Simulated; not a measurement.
**Sc2SnS: properties of a relaxed candidate**

The task, for Sc2SnS: see whether it has a gap, which orbitals make up the states near it and how charge is shared, tighten the relaxation and test it by its phonons.

Computed with an electronic-structure code (DFT PBE, scalar-relativistic, plane waves, PAW, unless a step's input says otherwise).

1 further run of the same task is left out (set aside as unsound or not needed).

**1. Starting point**

Symmetry: P-6m2, No. 187, hexagonal system. The conventional cell has a = 3.549 Å, b = 3.549 Å, c = 7.711 Å, α = 90.00°, β = 90.00°, γ = 120.00°. Around Sc (site symmetry 3m) lie 3 S at 2.61 Å. Sn (site symmetry -6m2) is surrounded by 6 Sc at 3.04 Å. S (site symmetry -6m2) is surrounded by 6 Sc at 2.61 Å.

As a file:

```
CELL_PARAMETERS angstrom
3.54856 0.00000 0.00000
-1.77428 3.07314 0.00000
0.00000 0.00000 7.71147
ATOMIC_POSITIONS crystal
Sc 0.00000 0.00000 0.29106
Sc 0.00000 0.00000 0.70894
Sn 0.33333 0.66667 0.00000
S 0.66667 0.33333 0.50000
```

It is the end of an earlier relaxation with the same method, from a database cell with other species swapped in; it is a trial structure. At a tolerance of 0.05 Å it has space group P-6m2 (No. 187); it has 21.02 Å³/atom, an uncorrected energy of -1.20 eV/atom over the elements.

**2. Bands, states and charges**

File input.yaml:

```yaml
crystal:
  lattice:
    - [3.5485611555, 0.0, 0.0]
    - [-1.7742805777, 3.0731441075, 0.0]
    - [0.0, 0.0, 7.7114670509]
  atoms:
    - { symbol: Sc, position: [0.0, 0.0, 0.2910574974] }
    - { symbol: Sc, position: [0.0, 0.0, 0.7089425026] }
    - { symbol: Sn, position: [0.3333333333, 0.6666666667, 0.0] }
    - { symbol: S, position: [0.6666666667, 0.3333333333, 0.5] }
basis:
  ecutwfc: 420
kpoints:
  mp_grid: { grid: [18, 18, 6] }
  band_path:
    path:
      - [[0.0, 0.0, 0.0], [0.5, 0.0, 0.0], [0.33333333, 0.33333333, 0.0], [0.0, 0.0, 0.0], [0.0, 0.0, 0.5], [0.5, 0.0, 0.5], [0.33333333, 0.33333333, 0.5], [0.0, 0.0, 0.5]]
      - [[0.5, 0.0, 0.5], [0.5, 0.0, 0.0]]
      - [[0.33333333, 0.33333333, 0.5], [0.33333333, 0.33333333, 0.0]]
    npoints: 14
hamiltonian:
  xc: pbe
scf:
  occupations: { method: gaussian, width: 0.1 }
  n_extra_bands: 10
output:
  forces: true
  stress: true
  eigenvalues: true
  populations: true
  dos: { projected: true, de: 0.02, nscf_kmesh: { grid: [22, 22, 8] } }
  bader: true
```

Run with:

```sh
> dft run input.yaml --threads 1 --pin off --max-ram 2560MiB --backend cpu --events-out ev --progress --plain --runs-dir out
```

Output:

```text
Warning: RAYON_NUM_THREADS=1 ignored (pool sized by the plan → 1); use --threads N
scf.n_extra_bands = 10 over 21 filled bands (N_el = 42.0): the run solves 31 bands
Engine: dft, x86_64-unknown-linux-gnu
Pseudopotentials: kind: paw
Pseudopotential: Sc, paw, valence charge 11, recommended cutoff 420 eV (normal), Sc.paw
Pseudopotential: Sn, paw, valence charge 14, recommended cutoff 420 eV (normal), Sn.paw
Pseudopotential: S, paw, valence charge 6, recommended cutoff 420 eV (normal), S.paw
Functional definition: PBE
  parameter kappa = 0.804
  parameter beta = 0.06672455060314922
  exchange = pbe_x(kappa = kappa, mu = beta*pi^2/3)
  correlation = pbe_c(beta = beta)
Crystal: 4 atoms, lattice volume = 84.095 Å³
Basis set: ecut = 420 eV, 1627 PW (Γ), exchange–correlation on 48×48×108 points (8 copies of the dense FFT grid, shifted against one another)
Bands: 31, of which v1, the nominal top of the filled ones, is band 21 counted from 1 (20 counted from 0)
Symmetry: 12 space group operations
Space group: P-6m2 (ITA 187), of the structure as read, at distance tolerance 4.4e-5 Å
k-points: 148 of 1944 (time reversal used)
Non-local potential: Sc, projectors of the file, l = 0: 3, l = 1: 2, l = 2: 3, l = 3: 1
Non-local potential: Sn, projectors of the file, l = 0: 2, l = 1: 2, l = 2: 2, l = 3: 2
Non-local potential: S, projectors of the file, l = 0: 2, l = 1: 2, l = 2: 2
PAW form: soft (Blöchl's): semilocal exchange-correlation on the pseudo side does not see the compensation charge
PAW one-centre angular grid: Sc, 590 points (default); XC on 64 Gauss nodes
PAW one-centre angular grid: Sn, 590 points (default); XC on 64 Gauss nodes
PAW one-centre angular grid: S, 110 points (default); XC on 64 Gauss nodes
Initial density: superposition of atomic densities (neutral atoms: chi_scale 0, normalization atom), corrected by the library's trained network
Initial wavefunctions: pseudopotential atomic-orbital guess
Functional: x = pbe(κ = 0.804, μ = 0.2195149727645171), c = pbe(β = 0.06672455060314922)
SCF iter   1: F=—  HF=-11202.694288 eV  |F-HF|=—  |Δ(HF+E_count)|=         —  Δρ=4.08e-3  dr2=4.41e-2  ethr=1.77e-3  ⟨swp⟩=6.0  Hψ=21524  notcnv=0
preconditioner: auto → Kerker (q_TF=auto, 2.430 Å⁻¹)  [metal: Δε(μ)=0.001 eV  Ē_g=7.454 eV  σ=0.100 eV  W_gap=0.00  n_scr=22 (ndim 8)  ℏωp=16.2 eV  f_vac=0.000  D(μ)=3.71/eV (n_scr^D=36)]
SCF iter   2: F=—  HF=-11202.690119 eV  |F-HF|=—  |Δ(HF+E_count)|=   4.17e-3  Δρ=2.53e-3  dr2=1.99e-2  ethr=1.05e-4  ⟨swp⟩=1.0  Hψ=5772  notcnv=0  defer=2
SCF iter   3: F=—  HF=-11202.687534 eV  |F-HF|=—  |Δ(HF+E_count)|=   2.58e-3  Δρ=4.46e-4  dr2=4.70e-4  ethr=4.73e-5  ⟨swp⟩=2.0  Hψ=4703  notcnv=0  defer=2
SCF iter   4: F=—  HF=-11202.687481 eV  |F-HF|=—  |Δ(HF+E_count)|=   5.30e-5  Δρ=1.57e-4  dr2=4.15e-5  ethr=1.12e-6  ⟨swp⟩=2.0  Hψ=4951  notcnv=0  defer=2
SCF iter   5: F=—  HF=-11202.687543 eV  |F-HF|=—  |Δ(HF+E_count)|=   6.18e-5  Δρ=3.78e-5  dr2=2.48e-6  ethr=9.88e-8  ⟨swp⟩=2.0  Hψ=5020  notcnv=0  defer=2
SCF iter   6: F=—  HF=-11202.687543 eV  |F-HF|=—  |Δ(HF+E_count)|=   3.09e-7  Δρ=1.10e-5  dr2=1.34e-7  ethr=5.91e-9  ⟨swp⟩=2.1  Hψ=5627  notcnv=0  defer=2
SCF iter   7: F=-11202.687543 eV  HF=-11202.687543 eV  |F-HF|=4.03e-9  |Δ(HF+E_count)|=   1.84e-8  Δρ=3.20e-6  dr2=1.15e-8  ethr=2.38e-10  ⟨swp⟩=8.5  Hψ=16507  notcnv=0
SCF 1 converged in 7 iterations: F = -11202.687543 eV  dr2 = 1.15e-8
NSCF: frozen V_eff on 129 k-points
NSCF: frozen V_eff on 260 k-points
SCF converged after 7 iterations
Free energy (F): -11202.687543 eV
Harris-Foulkes:  -11202.687543 eV  (|F-HF|=4.03e-9)
Internal energy: -11202.669338 eV  (E = F + TS)
E sigma→0 (E₀):  -11202.678441 eV
Entropy (-TS):   -0.018204 eV (-4.551 meV/atom)
Fermi energy:    11.315727 eV
--- Per-component energies (eV) ---
  E_band       = -360.698585
  E_kinetic    = 822.119470
  E_local      = -2540.637522  (includes V_loc(G=0)·N_el)
  E_nonlocal   = 161.620809
  E_hartree    = 1118.710945
  E_xc         = -691.422317
  E_vxc        = -446.203874  (∫ρ·V_xc dr)
  E_paw        = -6649.231479  (= ΣΔE_a)
  E_vpaw       = -595.022049  (= ΣTr[D̂ρ^β])
  E_aug_tail   = 0.000022  (compensation charges beyond the density's cutoff)
  E_ewald      = -3423.829266
  E_smearing   = -0.018204  (= −TS)
  E_closure    = 0.000000  (closes the sum)
  Σ components = -11202.687543   (vs F -11202.687543, Δ=0.00e0)
--- Forces (eV/Å), atoms counted from 1 ---
  atom   1  Sc    -0.00000000     0.00000000    -0.00014834
  atom   2  Sc    -0.00000000     0.00000000     0.00014834
  atom   3  Sn     0.00000000    -0.00000000     0.00000000
  atom   4  S     -0.00000000     0.00000000     0.00000000
  max |Σ_I F_I| component: 5.55e-17 eV/Å
--- Stress (GPa, compression-positive) ---
        0.005422       0.000000       0.000000
        0.000000       0.005422       0.000000
        0.000000       0.000000       0.015463
  P = ⅓ Tr σ = 0.0088 GPa (0.088 kbar)
--- Band table (eV; the first three rows and the last of 148) ---
  k-point 0: bands = ["-38.5348", "-38.5212", "-17.2449", "-17.1523", "-17.1523", "-17.1369", "-17.1369", "-17.0799", "-9.9622", "-9.9622", "-9.8618", "-9.8581", "-9.8581", "-3.2732", "2.0626", "4.9758", "7.9580", "7.9580", "9.2660", "10.1974", "12.1184", "12.1184", "12.3727", "12.3727", "13.3865", "13.5733", "13.5733", "13.7518", "13.7518", "13.9968", "17.5162"]
  k-point 1: bands = ["-38.5347", "-38.5212", "-17.2432", "-17.1523", "-17.1523", "-17.1369", "-17.1369", "-17.0816", "-9.9622", "-9.9622", "-9.8618", "-9.8581", "-9.8581", "-3.2707", "2.0178", "5.1358", "7.9618", "7.9618", "8.7608", "10.5844", "12.0583", "12.0583", "12.3823", "12.3823", "13.2167", "13.4967", "13.4967", "13.9214", "13.9214", "14.3147", "17.4485"]
  k-point 2: bands = ["-38.5346", "-38.5213", "-17.2398", "-17.1523", "-17.1523", "-17.1369", "-17.1369", "-17.0852", "-9.9622", "-9.9622", "-9.8618", "-9.8581", "-9.8581", "-3.2656", "1.9348", "5.5112", "7.9696", "7.9696", "8.0318", "11.0241", "11.9519", "11.9519", "12.4015", "12.4015", "12.9883", "13.4248", "13.4248", "14.1755", "14.1755", "14.9157", "17.2994"]
  k-point 147: bands = ["-38.5174", "-38.5049", "-17.2748", "-17.2561", "-17.2438", "-17.2368", "-17.1938", "-17.0599", "-9.9188", "-9.9162", "-9.8882", "-9.8845", "-9.8031", "-2.3974", "5.2671", "5.5629", "5.9995", "6.4330", "8.6796", "8.7709", "9.5549", "11.3476", "12.0459", "12.9659", "13.5831", "13.6396", "13.9947", "14.1086", "14.1622", "15.4286", "16.2734"]
--- Löwdin populations: 4 sites ---
  site symbol       q [e]
     0     Sc     10.4683
     1     Sc     10.4683
     2     Sn     14.4503
     3      S      6.3843
  spilling = 0.005449 (of n_electrons = 42.000000)
--- Bader charges: 4 sites ---
  site symbol  charge [e]  shift [e]
     0     Sc      1.3858     0.0002
     1     Sc      1.3858     0.0002
     2     Sn     -1.2233     0.0002
     3      S     -1.5482     0.0005
  estimated error of the sums over rays = 5.8e-4 e
```

Wall time 3.7 min (1 thread of Intel Xeon at 2.50GHz (Skylake/Cascade Lake), shared host); peak memory 0.72 GiB.

By site:

```
atom  Löwdin electrons  Bader charge (e)  Bader volume (Å³)
 Sc1             10.47             +1.39               12.7
 Sc2             10.47             +1.39               12.7
 Sn3             14.45             -1.22               34.1
  S4              6.38             -1.55               24.7
```

The Löwdin counts miss 0.23 of the 42 electrons, which the atomic orbitals do not span, so they are no charges.

bands.tsv at the labelled points (eV, zero at the Fermi level; the bands nearest the Fermi level):

| point | band 18 | band 19 | band 20 | band 21 | band 22 | band 23 | band 24 | band 25 |
| --- | --- | --- | --- | --- | --- | --- | --- | --- |
| Γ | -3.36 | -2.05 | -1.12 | 0.80 | 0.80 | 1.06 | 1.06 | 2.07 |
| M | -3.96 | -3.73 | -1.93 | -0.79 | -0.08 | 1.14 | 1.77 | 2.36 |
| K | -4.86 | -2.80 | -2.36 | -1.68 | 0.61 | 0.98 | 1.18 | 1.87 |
| Γ | -3.36 | -2.05 | -1.12 | 0.80 | 0.80 | 1.06 | 1.06 | 2.07 |
| A | -3.34 | -3.34 | -0.12 | 0.59 | 0.59 | 1.10 | 1.10 | 1.57 |
| L | -3.95 | -3.69 | -1.82 | -0.66 | 0.00 | 0.70 | 1.53 | 2.60 |
| H | -4.88 | -2.64 | -2.54 | -1.76 | 0.03 | 0.73 | 1.65 | 2.27 |
| A | -3.34 | -3.34 | -0.12 | 0.59 | 0.59 | 1.10 | 1.10 | 1.57 |
| L | -3.95 | -3.69 | -1.82 | -0.66 | 0.00 | 0.70 | 1.53 | 2.60 |
| M | -3.96 | -3.73 | -1.93 | -0.79 | -0.08 | 1.14 | 1.77 | 2.36 |
| H | -4.88 | -2.64 | -2.54 | -1.76 | 0.03 | 0.73 | 1.65 | 2.27 |
| K | -4.86 | -2.80 | -2.36 | -1.68 | 0.61 | 0.98 | 1.18 | 1.87 |

States per cell in windows of 1 eV, from dos.tsv and pdos.tsv (zero at the Fermi level):

| from | to | total | Sc 3d | Sn 5s | Sn 5p | S 3p |
| --- | --- | --- | --- | --- | --- | --- |
| -8 | -7 | 0.60 | 0.05 | 0.37 | 0.09 | 0.01 |
| -7 | -6 | 1.19 | 0.16 | 0.53 | 0.05 | 0.35 |
| -6 | -5 | 2.48 | 0.36 | 0.06 | 0.07 | 1.74 |
| -5 | -4 | 1.95 | 0.34 | 0.02 | 0.03 | 1.46 |
| -4 | -3 | 1.65 | 0.30 | 0.02 | 0.39 | 0.89 |
| -3 | -2 | 1.82 | 0.41 | 0.05 | 1.05 | 0.14 |
| -2 | -1 | 1.48 | 0.54 | 0.04 | 0.80 | 0.02 |
| -1 | 0 | 2.10 | 1.63 | 0.01 | 0.28 | 0.02 |
| 0 | 1 | 3.98 | 3.14 | 0.04 | 0.45 | 0.06 |
| 1 | 2 | 3.54 | 3.01 | 0.03 | 0.18 | 0.09 |
| 2 | 3 | 6.14 | 4.99 | 0.12 | 0.33 | 0.25 |

The solved bands begin to run out at 3.7 eV, so nothing above is shown.

Below -8 eV lie 29 or so more states.

[end of part 1 of 3]
